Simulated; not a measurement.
# C6H14S: one molecule under many settings

Aim: run C6H14S under a spread of inputs, and see what each costs and gives.

The runs use an electronic-structure code, Gaussian basis; the settings change from run to run.

### 1 The relaxed structure

An earlier PBE0-D4 in a triple-zeta def2 set relaxation fixed the geometry.

SMILES `CCCCCSC`, 21 atoms, charge 0, spin multiplicity 1.

Atoms are counted from 1 here; the program's logs count them from 0.

Bond lengths: C1–C2 1.521 Å, C1–H8 1.093 Å, C1–H9 1.094 Å, C1–H10 1.092 Å, C2–C3 1.523 Å, C2–H11 1.097 Å, C2–H12 1.095 Å, C3–C4 1.519 Å, C3–H13 1.095 Å, C3–H14 1.097 Å, C4–C5 1.520 Å, C4–H15 1.098 Å, C4–H16 1.094 Å, C5–S6 1.807 Å, C5–H17 1.094 Å, C5–H18 1.094 Å, S6–C7 1.796 Å, C7–H19 1.092 Å and more. Angles: C2–C1–H8 112.0°, C2–C1–H9 110.9°, C2–C1–H10 111.2°, H8–C1–H9 107.6°, H8–C1–H10 107.3°, H9–C1–H10 107.7°, C1–C2–C3 113.9°, C1–C2–H11 109.6°, C1–C2–H12 108.9°, C3–C2–H11 109.5°, C3–C2–H12 108.6°, H11–C2–H12 106.0°, C2–C3–C4 114.1°, C2–C3–H13 109.6°, C2–C3–H14 109.2°, C4–C3–H13 109.0°, C4–C3–H14 108.6°, H13–C3–H14 106.1° and more.

Geometry (Å):

```xyz
21
charge 0, multiplicity 1
C     1.7637   -1.4467   -1.1316
C     0.7803   -2.0973   -0.1715
C     0.0053   -1.1051    0.6855
C    -0.9490   -0.2213   -0.0994
C    -1.7043    0.7806    0.7591
S    -0.6879    2.0251    1.5850
C    -0.1049    2.9625    0.1680
H     1.2591   -0.8260   -1.8759
H     2.4703   -0.8084   -0.5928
H     2.3423   -2.1976   -1.6746
H     0.0764   -2.7223   -0.7342
H     1.3263   -2.7784    0.4893
H     0.7073   -0.4706    1.2375
H    -0.5685   -1.6532    1.4423
H    -1.6871   -0.8497   -0.6141
H    -0.4117    0.3136   -0.8884
H    -2.2231    0.2680    1.5748
H    -2.4669    1.2990    0.1704
H    -0.9420    3.3377   -0.4249
H     0.5625    2.3768   -0.4661
H     0.4521    3.8134    0.5616
```

### 2 SVWN5/def2-TZVP

Set apart from the defaults: atoms shaken by 0.08 Å.

The input, in.yaml:

```yaml
crystal:
  periodic: [false, false, false]
  atoms:
    - {symbol: C, position_ang: [1.743492, -1.513128, -1.019495]}
    - {symbol: C, position_ang: [0.866712, -2.191920, -0.136673]}
    - {symbol: C, position_ang: [0.091125, -1.022614, 0.627576]}
    - {symbol: C, position_ang: [-0.880559, -0.194179, 0.019075]}
    - {symbol: C, position_ang: [-1.706431, 0.711764, 0.644020]}
    - {symbol: S, position_ang: [-0.666816, 1.983716, 1.643215]}
    - {symbol: C, position_ang: [-0.099097, 2.938255, 0.297692]}
    - {symbol: H, position_ang: [1.270327, -0.945937, -1.922246]}
    - {symbol: H, position_ang: [2.392715, -0.772607, -0.610968]}
    - {symbol: H, position_ang: [2.346322, -2.251084, -1.768318]}
    - {symbol: H, position_ang: [0.064347, -2.817353, -0.756760]}
    - {symbol: H, position_ang: [1.308894, -2.838378, 0.561665]}
    - {symbol: H, position_ang: [0.644950, -0.494483, 1.245623]}
    - {symbol: H, position_ang: [-0.604889, -1.605132, 1.432224]}
    - {symbol: H, position_ang: [-1.682744, -0.825017, -0.608211]}
    - {symbol: H, position_ang: [-0.399385, 0.326554, -0.853134]}
    - {symbol: H, position_ang: [-2.284809, 0.138366, 1.731386]}
    - {symbol: H, position_ang: [-2.489440, 1.150243, 0.176836]}
    - {symbol: H, position_ang: [-0.858254, 3.348383, -0.432735]}
    - {symbol: H, position_ang: [0.503012, 2.468486, -0.481090]}
    - {symbol: H, position_ang: [0.478393, 3.656725, 0.409173]}
basis:
  gaussian: {orbitals: def2-TZVP}
hamiltonian: {xc: {name: SVWN5}}
```

Started as:

```console
$ dft run in.yaml --threads 2 --pin off --events-out ev --progress --plain --max-ram 32768MiB --backend cuda --devices 0, --max-vram 18GiB
```

Log:

```text
Functional definition: SVWN5
  name "SVWN5"
  cite "Dirac, Proc. Camb. Phil. Soc. 26, 376 (1930) doi:10.1017/S0305004100016108"
  cite "Slater, Phys. Rev. 81, 385 (1951) doi:10.1103/PhysRev.81.385"
  cite "Vosko, Wilk & Nusair, Can. J. Phys. 58, 1200 (1980) doi:10.1139/p80-159"
  exchange = slater_x
  correlation = vwn5_c
1957 factors; their error is unknown
mean field evaluation 1: about -17150.5996 eV, gradient 1.2e2 eV
mean field evaluation 2: about -17049.0912 eV, gradient 2.2e2 eV
mean field evaluation 4: about -17185.2811 eV, gradient 2.3e1 eV
mean field evaluation 8: about -17186.5652 eV, gradient 1.9e-1 eV
mean field evaluation 16: about -17186.5016 eV, gradient 1.3e-3 eV
mean field -17186.50162571 eV, -631.5922853157 hartree, gradient 2.0e-5 eV, S^2 0.000000; 0 other end points of the search recorded, 0 dependent functions left out
reference -17186.50167628 eV, -631.5922871740 hartree; 33, 33 occupied and 274, 274 virtual orbitals, 1957 factors
Total energy: -17186.50167628 eV, -631.5922871740 hartree
```

Run time: 4.6 s. Hardware: 1 × H100 (card shared with other runs) with 2 threads of AMD EPYC 7R13, shared host.

### 3 SVWN5/cc-pVTZ

Set apart from the defaults: atoms shaken by 0.03 Å, a grid of angular degree 23.

The input, in.yaml:

```yaml
crystal:
  periodic: [false, false, false]
  atoms:
    - {symbol: C, position_ang: [1.716832, -1.466680, -1.165027]}
    - {symbol: C, position_ang: [0.734855, -2.077095, -0.140205]}
    - {symbol: C, position_ang: [0.018120, -1.135111, 0.642494]}
    - {symbol: C, position_ang: [-0.954973, -0.218668, -0.117399]}
    - {symbol: C, position_ang: [-1.663741, 0.730867, 0.707893]}
    - {symbol: S, position_ang: [-0.737389, 2.038970, 1.554170]}
    - {symbol: C, position_ang: [-0.067029, 2.963348, 0.168244]}
    - {symbol: H, position_ang: [1.240160, -0.768539, -1.863155]}
    - {symbol: H, position_ang: [2.451379, -0.808461, -0.549541]}
    - {symbol: H, position_ang: [2.378858, -2.207829, -1.667878]}
    - {symbol: H, position_ang: [0.040600, -2.706975, -0.738720]}
    - {symbol: H, position_ang: [1.322432, -2.859282, 0.513270]}
    - {symbol: H, position_ang: [0.743956, -0.425583, 1.216864]}
    - {symbol: H, position_ang: [-0.504664, -1.656854, 1.398858]}
    - {symbol: H, position_ang: [-1.723123, -0.874826, -0.582986]}
    - {symbol: H, position_ang: [-0.367710, 0.324166, -0.913435]}
    - {symbol: H, position_ang: [-2.178953, 0.250661, 1.609803]}
    - {symbol: H, position_ang: [-2.491882, 1.294062, 0.140039]}
    - {symbol: H, position_ang: [-0.950142, 3.352495, -0.441965]}
    - {symbol: H, position_ang: [0.508457, 2.357487, -0.442824]}
    - {symbol: H, position_ang: [0.438583, 3.782147, 0.576334]}
basis:
  gaussian: {orbitals: cc-pVTZ, final_grid: {core_spheres: 8, valence_spheres: 7, degree: 23}}
hamiltonian: {xc: {name: SVWN5}}
output: {forces: true}
```

Same command.

Log (excerpt; [...] marks lines left out):

```text
Functional definition: SVWN5
  name "SVWN5"
  cite "Dirac, Proc. Camb. Phil. Soc. 26, 376 (1930) doi:10.1017/S0305004100016108"
  cite "Slater, Phys. Rev. 81, 385 (1951) doi:10.1103/PhysRev.81.385"
  cite "Vosko, Wilk & Nusair, Can. J. Phys. 58, 1200 (1980) doi:10.1139/p80-159"
[...]
2092 factors; their error is unknown
[...]
mean field -17189.95147359 eV, -631.7190648868 hartree, gradient 2.5e-5 eV, S^2 0.000000; 0 other end points of the search recorded, 0 dependent functions left out
[...]
reference -17189.95151075 eV, -631.7190662525 hartree; 33, 33 occupied and 377, 377 virtual orbitals, 2092 factors
Total energy: -17189.95151075 eV, -631.7190662525 hartree
Atom 0 at     1.716832    -1.466680    -1.165027 Å, force     1.284816     0.639907     1.957540 eV/Å
Atom 1 at     0.734855    -2.077095    -0.140205 Å, force     2.555794    -2.908405    -2.077851 eV/Å
[...]
Atom 11 at     1.322432    -2.859282     0.513270 Å, force    -0.862514     1.316890    -0.882318 eV/Å
Atom 12 at     0.743956    -0.425583     1.216864 Å, force    -0.813808    -0.861914    -0.659200 eV/Å
Atom 13 at    -0.504664    -1.656854     1.398858 Å, force    -1.038070    -0.614033     1.271547 eV/Å
Atom 14 at    -1.723123    -0.874826    -0.582986 Å, force     0.250192     0.174100    -0.311419 eV/Å
Atom 15 at    -0.367710     0.324166    -0.913435 Å, force    -0.542626    -0.411882     0.227126 eV/Å
Atom 16 at    -2.178953     0.250661     1.609803 Å, force     0.373505     0.242509    -0.962316 eV/Å
Atom 17 at    -2.491882     1.294062     0.140039 Å, force     0.823487    -0.792086     0.457683 eV/Å
Atom 18 at    -0.950142     3.352495    -0.441965 Å, force     0.875946    -0.244197     0.460389 eV/Å
Atom 19 at     0.508457     2.357487    -0.442824 Å, force     1.609242    -1.240030    -1.344037 eV/Å
Atom 20 at     0.438583     3.782147     0.576334 Å, force     1.136253     1.437163     0.604845 eV/Å
Dipole moment:    -0.047373    -0.096321    -0.296443 e Å
```

Wall time 5.5 s (1 × H100 (card shared with other runs) with 2 threads of AMD EPYC 7R13, shared host).

Largest force 4.394 eV/Å, dipole 1.51 D.

### 4 RPA/STO-3G

The input, in.yaml:

```yaml
crystal:
  periodic: [false, false, false]
  atoms:
    - {symbol: C, position_ang: [1.763726, -1.446707, -1.131645]}
    - {symbol: C, position_ang: [0.780258, -2.097327, -0.171489]}
    - {symbol: C, position_ang: [0.005264, -1.105110, 0.685537]}
    - {symbol: C, position_ang: [-0.949040, -0.221258, -0.099397]}
    - {symbol: C, position_ang: [-1.704327, 0.780599, 0.759058]}
    - {symbol: S, position_ang: [-0.687857, 2.025058, 1.585010]}
    - {symbol: C, position_ang: [-0.104902, 2.962492, 0.167987]}
    - {symbol: H, position_ang: [1.259126, -0.826001, -1.875886]}
    - {symbol: H, position_ang: [2.470278, -0.808448, -0.592831]}
    - {symbol: H, position_ang: [2.342325, -2.197598, -1.674555]}
    - {symbol: H, position_ang: [0.076359, -2.722266, -0.734248]}
    - {symbol: H, position_ang: [1.326262, -2.778450, 0.489262]}
    - {symbol: H, position_ang: [0.707253, -0.470579, 1.237468]}
    - {symbol: H, position_ang: [-0.568534, -1.653230, 1.442277]}
    - {symbol: H, position_ang: [-1.687102, -0.849724, -0.614115]}
    - {symbol: H, position_ang: [-0.411664, 0.313604, -0.888367]}
    - {symbol: H, position_ang: [-2.223091, 0.268022, 1.574803]}
    - {symbol: H, position_ang: [-2.466897, 1.299046, 0.170442]}
    - {symbol: H, position_ang: [-0.942031, 3.337726, -0.424888]}
    - {symbol: H, position_ang: [0.562503, 2.376786, -0.466059]}
    - {symbol: H, position_ang: [0.452092, 3.813367, 0.561615]}
basis:
  gaussian: {orbitals: STO-3G}
hamiltonian: {xc: {name: r2SCAN}}
correlation: {method: rpa}
```

Started as:

```console
$ dft run in.yaml --threads 2 --pin off --events-out ev --progress --plain --max-ram 32768MiB --backend cpu
```

Log (excerpt; [...] marks lines left out):

```text
Functional definition: r2SCAN
  name "r2SCAN"
  cite "Furness, Kaplan, Ning, Perdew & Sun, J. Phys. Chem. Lett. 11, 8208 (2020) doi:10.1021/acs.jpclett.0c02405"
  cite "Furness, Kaplan, Ning, Perdew & Sun, J. Phys. Chem. Lett. 11, 9248 (2020) doi:10.1021/acs.jpclett.0c03077"
  parent r2scan
[...]
727 factors; integrals over basis functions are off by at most 3.9e-5 eV
[...]
mean field -17086.03248348 eV, -627.9001124393 hartree, gradient 7.0e-6 eV, S^2 0.000000; 0 other end points of the search recorded, 0 dependent functions left out
11 core orbitals not correlated: weight in the atoms' cores, before any rotation towards them, 1.000 or more for the frozen orbitals, at most 0.000 for the correlated occupied ones
reference -17028.49056497 eV, -625.7854859373 hartree; 22, 22 occupied and 20, 20 virtual orbitals, 727 factors
Total energy: -17046.21412328 eV, -626.4368146916 hartree
```

Run time: 4.9 s. Hardware: 2 threads of AMD EPYC 7R13, shared host.

### 5 B2GP-PLYP/def2-TZVP

This run has charge -1, multiplicity 2, high accuracy.

Changes to in.yaml since step 4:

```diff
@@ -25,4 +25,6 @@
 basis:
-  gaussian: {orbitals: STO-3G}
-hamiltonian: {xc: {name: r2SCAN}}
-correlation: {method: rpa}
+  gaussian: {orbitals: def2-TZVP}
+total_charge: -1
+magnetization: {spin_polarized: true, initial_magnetization: 1}
+hamiltonian: {xc: {name: B2GP-PLYP}}
+accuracy: high
```

Started as:

```console
$ dft run in.yaml --threads 2 --pin off --events-out ev --progress --plain --max-ram 32768MiB --backend cuda --devices 0, --max-vram 18GiB
```

Log (excerpt; [...] marks lines left out):

```text
Functional definition: B2GP-PLYP
  name "B2GP-PLYP"
  cite "Karton, Tarnopolsky, Lamère, Schatz & Martin, J. Phys. Chem. A 112, 12868 (2008) doi:10.1021/jp801805p"
  cite "Becke, Phys. Rev. A 38, 3098 (1988) doi:10.1103/PhysRevA.38.3098"
  cite "Lee, Yang & Parr, Phys. Rev. B 37, 785 (1988) doi:10.1103/PhysRevB.37.785"
[...]
5921 factors; integrals over basis functions are off by at most 4.6e-8 eV
[...]
mean field -17259.99740224 eV, -634.2932052859 hartree, gradient 5.7e-8 eV, S^2 0.751033; 6 other end points of the search recorded, 0 dependent functions left out
11 core orbitals not correlated: weight in the atoms' cores, before any rotation towards them, 1.000 or more for the frozen orbitals, at most 0.000 for the correlated occupied ones
reference -17259.99742852 eV, -634.2932062516 hartree; 23, 22 occupied and 273, 274 virtual orbitals, 5921 factors
second order -38.60297103 eV of doubles, -0.00000000 eV of singles
Total energy: -17273.89449809 eV, -634.8039141386 hartree
```

Wall time 25 s (1 × H100 (card shared with other runs) with 2 threads of AMD EPYC 7R13, shared host); peak host memory 3.2 GiB.

⟨S²⟩ 0.751.

### 6 revPBE/pcseg-2

This run has multiplicity 3, atoms shaken by 0.03 Å, D3(BJ) with three-body dispersion.

The input, in.yaml:

```yaml
crystal:
  periodic: [false, false, false]
  atoms:
    - {symbol: C, position_ang: [1.802127, -1.501864, -1.132066]}
    - {symbol: C, position_ang: [0.826010, -2.057519, -0.210869]}
    - {symbol: C, position_ang: [-0.000903, -1.109427, 0.678312]}
    - {symbol: C, position_ang: [-0.983697, -0.231473, -0.110703]}
    - {symbol: C, position_ang: [-1.757123, 0.774394, 0.725938]}
    - {symbol: S, position_ang: [-0.663177, 1.975282, 1.602885]}
    - {symbol: C, position_ang: [-0.095824, 2.943580, 0.164150]}
    - {symbol: H, position_ang: [1.237154, -0.806381, -1.909421]}
    - {symbol: H, position_ang: [2.507651, -0.812640, -0.633675]}
    - {symbol: H, position_ang: [2.315775, -2.199868, -1.678311]}
    - {symbol: H, position_ang: [0.067391, -2.725781, -0.751888]}
    - {symbol: H, position_ang: [1.381456, -2.792954, 0.520697]}
    - {symbol: H, position_ang: [0.645483, -0.474819, 1.194486]}
    - {symbol: H, position_ang: [-0.592708, -1.594338, 1.451178]}
    - {symbol: H, position_ang: [-1.726661, -0.833208, -0.634341]}
    - {symbol: H, position_ang: [-0.464734, 0.291995, -0.897023]}
    - {symbol: H, position_ang: [-2.227803, 0.261859, 1.551059]}
    - {symbol: H, position_ang: [-2.497381, 1.305830, 0.172095]}
    - {symbol: H, position_ang: [-0.919200, 3.354306, -0.432423]}
    - {symbol: H, position_ang: [0.544285, 2.388461, -0.467716]}
    - {symbol: H, position_ang: [0.455621, 3.812570, 0.588330]}
basis:
  gaussian: {orbitals: pcseg-2}
magnetization: {spin_polarized: true, initial_magnetization: 2}
hamiltonian: {xc: {name: revPBE}, dispersion: d3bjatm}
output: {forces: true}
```

Launched as before.

Log (excerpt; [...] marks lines left out):

```text
Functional definition: revPBE
  name "revPBE"
  cite "Zhang & Yang, Phys. Rev. Lett. 80, 890 (1998) doi:10.1103/PhysRevLett.80.890"
  cite "Perdew, Burke & Ernzerhof, Phys. Rev. Lett. 77, 3865 (1996) doi:10.1103/PhysRevLett.77.3865"
[...]
1938 factors; their error is unknown
[...]
mean field -17279.91369193 eV, -635.0251154321 hartree, gradient 2.0e-5 eV, S^2 2.003365; 4 other end points of the search recorded, 0 dependent functions left out
[...]
reference -17279.91378429 eV, -635.0251188264 hartree; 34, 32 occupied and 376, 378 virtual orbitals, 1938 factors
Total energy: -17281.20206326 eV, -635.0724622054 hartree
Atom 0 at     1.802127    -1.501864    -1.132066 Å, force    -1.400558     4.676244    -1.118315 eV/Å
Atom 1 at     0.826010    -2.057519    -0.210869 Å, force    -1.631770    -3.350368     2.491486 eV/Å
[...]
Atom 11 at     1.381456    -2.792954     0.520697 Å, force    -0.869488     0.986896    -1.042110 eV/Å
Atom 12 at     0.645483    -0.474819     1.194486 Å, force     1.493188     1.354068     1.106244 eV/Å
Atom 13 at    -0.592708    -1.594338     1.451178 Å, force     0.020806    -0.692888     0.181395 eV/Å
Atom 14 at    -1.726661    -0.833208    -0.634341 Å, force    -0.201925    -0.516959    -0.130921 eV/Å
Atom 15 at    -0.464734     0.291995    -0.897023 Å, force     0.396054     0.401072    -0.524939 eV/Å
Atom 16 at    -2.227803     0.261859     1.551059 Å, force    -0.306432    -0.126721     0.517908 eV/Å
Atom 17 at    -2.497381     1.305830     0.172095 Å, force    -0.808873     0.556801    -0.848113 eV/Å
Atom 18 at    -0.919200     3.354306    -0.432423 Å, force    -0.406046     0.014274    -0.428206 eV/Å
Atom 19 at     0.544285     2.388461    -0.467716 Å, force     1.058956    -0.965128    -1.102120 eV/Å
Atom 20 at     0.455621     3.812570     0.588330 Å, force    -0.191450    -0.628271    -0.078901 eV/Å
Dipole moment:    -0.139827    -0.245830    -0.178662 e Å
```

Run time: 14 s. Hardware: 1 × H100 (card shared with other runs) with 2 threads of AMD EPYC 7R13, shared host; peak host memory 1 GiB.

Largest force 5.008 eV/Å, dipole 1.61 D, ⟨S²⟩ 2.003.

### 7 RPBE/def2-TZVP

Options: charge +1, multiplicity 2.

The input, in.yaml:

```yaml
crystal:
  periodic: [false, false, false]
  atoms:
    - {symbol: C, position_ang: [1.763726, -1.446707, -1.131645]}
    - {symbol: C, position_ang: [0.780258, -2.097327, -0.171489]}
    - {symbol: C, position_ang: [0.005264, -1.105110, 0.685537]}
    - {symbol: C, position_ang: [-0.949040, -0.221258, -0.099397]}
    - {symbol: C, position_ang: [-1.704327, 0.780599, 0.759058]}
    - {symbol: S, position_ang: [-0.687857, 2.025058, 1.585010]}
    - {symbol: C, position_ang: [-0.104902, 2.962492, 0.167987]}
    - {symbol: H, position_ang: [1.259126, -0.826001, -1.875886]}
    - {symbol: H, position_ang: [2.470278, -0.808448, -0.592831]}
    - {symbol: H, position_ang: [2.342325, -2.197598, -1.674555]}
    - {symbol: H, position_ang: [0.076359, -2.722266, -0.734248]}
    - {symbol: H, position_ang: [1.326262, -2.778450, 0.489262]}
    - {symbol: H, position_ang: [0.707253, -0.470579, 1.237468]}
    - {symbol: H, position_ang: [-0.568534, -1.653230, 1.442277]}
    - {symbol: H, position_ang: [-1.687102, -0.849724, -0.614115]}
    - {symbol: H, position_ang: [-0.411664, 0.313604, -0.888367]}
    - {symbol: H, position_ang: [-2.223091, 0.268022, 1.574803]}
    - {symbol: H, position_ang: [-2.466897, 1.299046, 0.170442]}
    - {symbol: H, position_ang: [-0.942031, 3.337726, -0.424888]}
    - {symbol: H, position_ang: [0.562503, 2.376786, -0.466059]}
    - {symbol: H, position_ang: [0.452092, 3.813367, 0.561615]}
basis:
  gaussian: {orbitals: def2-TZVP}
total_charge: 1
magnetization: {spin_polarized: true, initial_magnetization: 1}
hamiltonian: {xc: {name: RPBE}}
output: {forces: true}
```

The command is unchanged.

Log (excerpt; [...] marks lines left out):

```text
Functional definition: RPBE
  name "RPBE"
  cite "Hammer, Hansen & Nørskov, Phys. Rev. B 59, 7413 (1999) doi:10.1103/PhysRevB.59.7413"
  cite "Perdew, Burke & Ernzerhof, Phys. Rev. Lett. 77, 3865 (1996) doi:10.1103/PhysRevLett.77.3865"
[...]
1957 factors; their error is unknown
[...]
mean field -17280.24597893 eV, -635.0373267543 hartree, gradient 5.3e-5 eV, S^2 0.753336; 8 other end points of the search recorded, 0 dependent functions left out
[...]
reference -17280.24603057 eV, -635.0373286521 hartree; 33, 32 occupied and 274, 275 virtual orbitals, 1957 factors
Total energy: -17280.24603057 eV, -635.0373286521 hartree
Atom 0 at     1.763726    -1.446707    -1.131645 Å, force     0.090661     0.054794    -0.126533 eV/Å
Atom 1 at     0.780258    -2.097327    -0.171489 Å, force     0.054894     0.167634    -0.123530 eV/Å
[...]
Atom 11 at     1.326262    -2.778450     0.489262 Å, force     0.011816    -0.258129     0.256905 eV/Å
Atom 12 at     0.707253    -0.470579     1.237468 Å, force     0.298315     0.292151     0.299982 eV/Å
Atom 13 at    -0.568534    -1.653230     1.442277 Å, force    -0.053503    -0.131838     0.241961 eV/Å
Atom 14 at    -1.687102    -0.849724    -0.614115 Å, force    -0.247222     0.007534    -0.058288 eV/Å
Atom 15 at    -0.411664     0.313604    -0.888367 Å, force     0.012191     0.100322    -0.218542 eV/Å
Atom 16 at    -2.223091     0.268022     1.574803 Å, force    -0.106851    -0.072071     0.257211 eV/Å
Atom 17 at    -2.466897     1.299046     0.170442 Å, force    -0.121886     0.360283    -0.212957 eV/Å
Atom 18 at    -0.942031     3.337726    -0.424888 Å, force    -0.326464    -0.052557    -0.119237 eV/Å
Atom 19 at     0.562503     2.376786    -0.466059 Å, force     0.127517    -0.334232    -0.129208 eV/Å
Atom 20 at     0.452092     3.813367     0.561615 Å, force     0.167603     0.204727     0.126626 eV/Å
Dipole moment:    -0.383481     0.767557     0.081396 e Å
```

It took 14 s on 1 × H100 (card shared with other runs) with 2 threads of AMD EPYC 7R13, shared host.

Largest force 0.895 eV/Å, ⟨S²⟩ 0.753.

[end of part 1 of 2]
